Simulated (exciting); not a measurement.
# TiRe (Pm-3m) in exciting: single point with LDA-vBH

Aim: the single point of TiRe with LDA-vBH.

Program: exciting sodium. These are calculated values, not measurements. Logs are shortened: lines on timing, memory, paths and dates and some standing lists are left out, and cuts for length are marked.

## Step 1: Starting point

The structure is cubic, space group Pm-3m (No. 221). The conventional cell has a = 3.118 Å, b = 3.118 Å, c = 3.118 Å, α = 90.00°, β = 90.00°, γ = 90.00°. Around Re (site symmetry m-3m) lie 8 Ti at 2.70 Å. Ti (site symmetry m-3m) has 8 Re at 2.70 Å as nearest neighbours.

## Step 2: Single point, LDA-vBH

The input, run_exciting.py:

```python
import subprocess
import xml.etree.ElementTree as ET
from ase.io import read
from ase.units import Bohr

atoms = read("POSCAR")
rmt = {'Re': 2.3, 'Ti': 2.0}  # bohr
tasks = """
<groundstate do="fromscratch" ngridk="9 9 9" rgkmax="9" gmaxvr="14" lmaxapw="10" lmaxmat="10" lmaxvr="8" xctype="LDA_vBH" stype="Gaussian" swidth="0.00036749" nempty="18" ValenceRelativity="iora*" epsengy="1e-05" epspot="1e-05" maxscl="60" tforce="true" outputlevel="normal" radialgridtype="expocubic"/>
"""

root = ET.Element("input")
ET.SubElement(root, "title").text = "TiRe"
structure = ET.SubElement(root, "structure", speciespath="./", tshift="false")
crystal = ET.SubElement(structure, "crystal", scale="1.0")
for vector in atoms.cell / Bohr:
    ET.SubElement(crystal, "basevect").text = " ".join(f"{x:.12f}" for x in vector)
symbols = atoms.get_chemical_symbols()
for element in dict.fromkeys(symbols):
    species = ET.SubElement(structure, "species", speciesfile=element + ".xml", rmt=str(rmt[element]))
    for symbol, position in zip(symbols, atoms.get_scaled_positions(wrap=False)):
        if symbol == element:
            ET.SubElement(species, "atom", coord=" ".join(f"{x:.12f}" for x in position))
root.extend(ET.fromstring("<tasks>" + tasks + "</tasks>"))
ET.indent(root)
ET.ElementTree(root).write("input.xml")
subprocess.run(["exciting_smp"], check=True)
```

The input, POSCAR:

```
TiRe
1.0
    3.1180000000      0.0000000000      0.0000000000
    0.0000000000      3.1180000000      0.0000000000
    0.0000000000      0.0000000000      3.1180000000
Re Ti
1 1
Direct
    0.0000000000      0.0000000000      0.0000000000
    0.5000000000      0.5000000000      0.5000000000
```

Potentials or basis: all-electron LAPW+lo, shipped species files, valence relativity iora*.

The run is started by

```sh
OMP_NUM_THREADS=1 python run_exciting.py
```

Output:

```text
================================================================================
EXCITING SODIUM started
[... 10 lines left out ...]

 Lattice vectors (cartesian) :
      5.8921660604      0.0000000000      0.0000000000
      0.0000000000      5.8921660604      0.0000000000
      0.0000000000      0.0000000000      5.8921660604

 Reciprocal lattice vectors (cartesian) :
      1.0663625639      0.0000000000      0.0000000000
      0.0000000000      1.0663625639      0.0000000000
      0.0000000000      0.0000000000      1.0663625639

 Unit cell volume                           :     204.5619874624
 Brillouin zone volume                      :       1.2125919215

 Species :    1 (Re)
     parameters loaded from                 :    Re.xml
     name                                   :    rhenium
     nuclear charge                         :     -75.00000000
     electronic charge                      :      75.00000000
     atomic mass                            :  339434.59610000
     muffin-tin radius                      :       2.30000000
     # of radial points in muffin-tin       :     450

     atomic positions (lattice) :
       1 :   0.00000000  0.00000000  0.00000000

 Species :    2 (Ti)
     parameters loaded from                 :    Ti.xml
     name                                   :    titanium
     nuclear charge                         :     -22.00000000
     electronic charge                      :      22.00000000
     atomic mass                            :   87256.20311000
     muffin-tin radius                      :       2.00000000
     # of radial points in muffin-tin       :     350

     atomic positions (lattice) :
       1 :   0.50000000  0.50000000  0.50000000

 Total number of atoms per unit cell        :       2

 Spin treatment                             :    spin-unpolarised

 Number of Bravais lattice symmetries       :      48
 Number of crystal symmetries               :      48

 k-point grid                               :       9    9    9
 Total number of k-points                   :      35
 k-point set is reduced with crystal symmetries

 R^MT_min * |G+k|_max (rgkmax)              :       9.00000000
 Species with R^MT_min                      :       2 (Ti)
 Maximum |G+k| for APW functions            :       4.50000000
 Maximum |G| for potential and density      :      14.00000000

 G-vector grid sizes                        :      27    27    27
 Total number of G-vectors                  :    9459

 Maximum angular momentum used for
     APW functions                          :      10
     computing H and O matrix elements      :      10
     potential and density                  :       8
     inner part of muffin-tin               :       2

 Total nuclear charge                       :     -97.00000000
 Total electronic charge                    :      97.00000000
 Total core charge                          :      56.00000000
 Total valence charge                       :      41.00000000

 Number of empty states                     :      18
 Total number of valence states             :      39

 Maximum Hamiltonian size                   :     360
 Maximum number of plane-waves              :     320
 Total number of local-orbitals             :      40

 Exchange-correlation type                  :       5
     von Barth-Hedin, J. Phys. C 5, 1629 (1972)

 Smearing scheme                            :    Gaussian
 Smearing width                             :       0.00036749

 Using multisecant Broyden potential mixing
[... 16 lines left out ...]
+ SCF iteration number :    1                                                  +
++++++++++++++++++++++++++++++++++++++++++++++++++++++++++++++++++++++++++++++++
 Total energy                               :    -17544.71844119
 _______________________________________________________________
 Fermi energy                               :         0.44860803
 Kinetic energy                             :     19758.67376183
 Coulomb energy                             :    -36938.32659238
 Exchange energy                            :      -353.90885919
 Correlation energy                         :       -11.15675145

 DOS at Fermi energy (states/Ha/cell)       :        76.87686568

 Electron charges :
     core                                   :        56.00000000
     core leakage                           :         0.00000311
     valence                                :        41.00000000
     interstitial                           :         5.22786096
     charge in muffin-tin spheres :
                  atom     1    Re          :        72.29288915
                  atom     2    Ti          :        19.47924989
     total charge in muffin-tins            :        91.77213904
     total charge                           :        97.00000000

++++++++++++++++++++++++++++++++++++++++++++++++++++++++++++++++++++++++++++++++
+ SCF iteration number :    2                                                  +
++++++++++++++++++++++++++++++++++++++++++++++++++++++++++++++++++++++++++++++++
 Total energy                               :    -17556.63527700
 _______________________________________________________________
 Fermi energy                               :         0.44630775
 Kinetic energy                             :     19752.15591623
 Coulomb energy                             :    -36943.47548940
 Exchange energy                            :      -354.15350126
 Correlation energy                         :       -11.16220257

 DOS at Fermi energy (states/Ha/cell)       :        29.44272859

 Electron charges :
     core                                   :        56.00000000
     core leakage                           :         0.00000301
     valence                                :        41.00000000
     interstitial                           :         5.09085833
     charge in muffin-tin spheres :
                  atom     1    Re          :        72.38586591
                  atom     2    Ti          :        19.52327576
     total charge in muffin-tins            :        91.90914167
     total charge                           :        97.00000000
[... 441 lines left out ...]
++++++++++++++++++++++++++++++++++++++++++++++++++++++++++++++++++++++++++++++++
+ SCF iteration number :   18                                                  +
++++++++++++++++++++++++++++++++++++++++++++++++++++++++++++++++++++++++++++++++
 Total energy                               :    -17562.01419004
 _______________________________________________________________
 Fermi energy                               :         0.44855814
 Kinetic energy                             :     19749.01023354
 Coulomb energy                             :    -36945.57100303
 Exchange energy                            :      -354.28734719
 Correlation energy                         :       -11.16607337

 DOS at Fermi energy (states/Ha/cell)       :        24.71832063

 Electron charges :
     core                                   :        56.00000000
     core leakage                           :         0.00000295
     valence                                :        41.00000000
     interstitial                           :         4.97841172
     charge in muffin-tin spheres :
                  atom     1    Re          :        72.43548176
                  atom     2    Ti          :        19.58610652
     total charge in muffin-tins            :        92.02158828
     total charge                           :        97.00000000

 RMS change in effective potential (target) :  0.935421E-08  ( 0.100000E-04)
 Absolute change in total energy   (target) :  0.526037E-06  ( 0.100000E-04)
 Charge distance                   (target) :  0.956030E-09  ( 0.100000E-04)
 Abs. change in max-nonIBS-force   (target) :   0.00000      ( 0.500000E-04)

++++++++++++++++++++++++++++++++++++++++++++++++++++++++++++++++++++++++++++++++
| Convergency criteria checked for the last 2 iterations                       +
| Convergence targets achieved. Performing final SCF iteration                 +
++++++++++++++++++++++++++++++++++++++++++++++++++++++++++++++++++++++++++++++++
 Total energy                               :    -17562.01418980
 _______________________________________________________________
 Fermi energy                               :         0.44855814
 Kinetic energy                             :     19749.01023332
 Coulomb energy                             :    -36945.57100260
 Exchange energy                            :      -354.28734716
 Correlation energy                         :       -11.16607337

 DOS at Fermi energy (states/Ha/cell)       :        24.71833421

 Electron charges :
     core                                   :        56.00000000
     core leakage                           :         0.00000295
     valence                                :        41.00000000
     interstitial                           :         4.97841173
     charge in muffin-tin spheres :
                  atom     1    Re          :        72.43548178
                  atom     2    Ti          :        19.58610649
     total charge in muffin-tins            :        92.02158827
     total charge                           :        97.00000000

++++++++++++++++++++++++++++++++++++++++++++++++++++++++++++++++++++++++++++++++
+ Self-consistent loop stopped                                                 +
++++++++++++++++++++++++++++++++++++++++++++++++++++++++++++++++++++++++++++++++
 STATE.OUT is written

--------------------------------------------------------------------------------
- Writing atomic positions and forces                                          -
--------------------------------------------------------------------------------

 Atomic positions (lattice) :
 atom     1  Re  :     0.00000000    0.00000000    0.00000000
 atom     2  Ti  :     0.50000000    0.50000000    0.50000000

 Total atomic forces including IBS (cartesian) :
 atom     1  Re  :    -0.00000000   -0.00000000   -0.00000000
 atom     2  Ti  :     0.00000000    0.00000000    0.00000000

 Atomic force components including IBS (cartesian) :
 atom     1  Re  :     0.00000000    0.00000000    0.00000000   HF force
                 :    -0.00000000    0.00000000    0.00000000   core correction
                 :     0.00000000   -0.00000000    0.00000000   IBS correction
 atom     2  Ti  :    -0.00000000    0.00000000    0.00000000   HF force
                 :     0.00000000   -0.00000000   -0.00000000   core correction
                 :    -0.00000000    0.00000000   -0.00000000   IBS correction

********************************************************************************
[... 7 lines left out ...]
| EXCITING SODIUM stopped                                                      =
================================================================================
```

Wall time 1.9 min (1 thread of Arm Neoverse V2, shared host); peak memory 0.13 GiB.

Results:

- Free energy: -477886.7514 eV
- Band gap on the k mesh: none (metal or under the smearing width)
- All electrons inside the program's atomic spheres: Re 72.44; Ti 19.59 (radii Re 2.3, Ti 2.0 bohr)

Spin-orbit coupling is left out, which matters for the levels of Re.
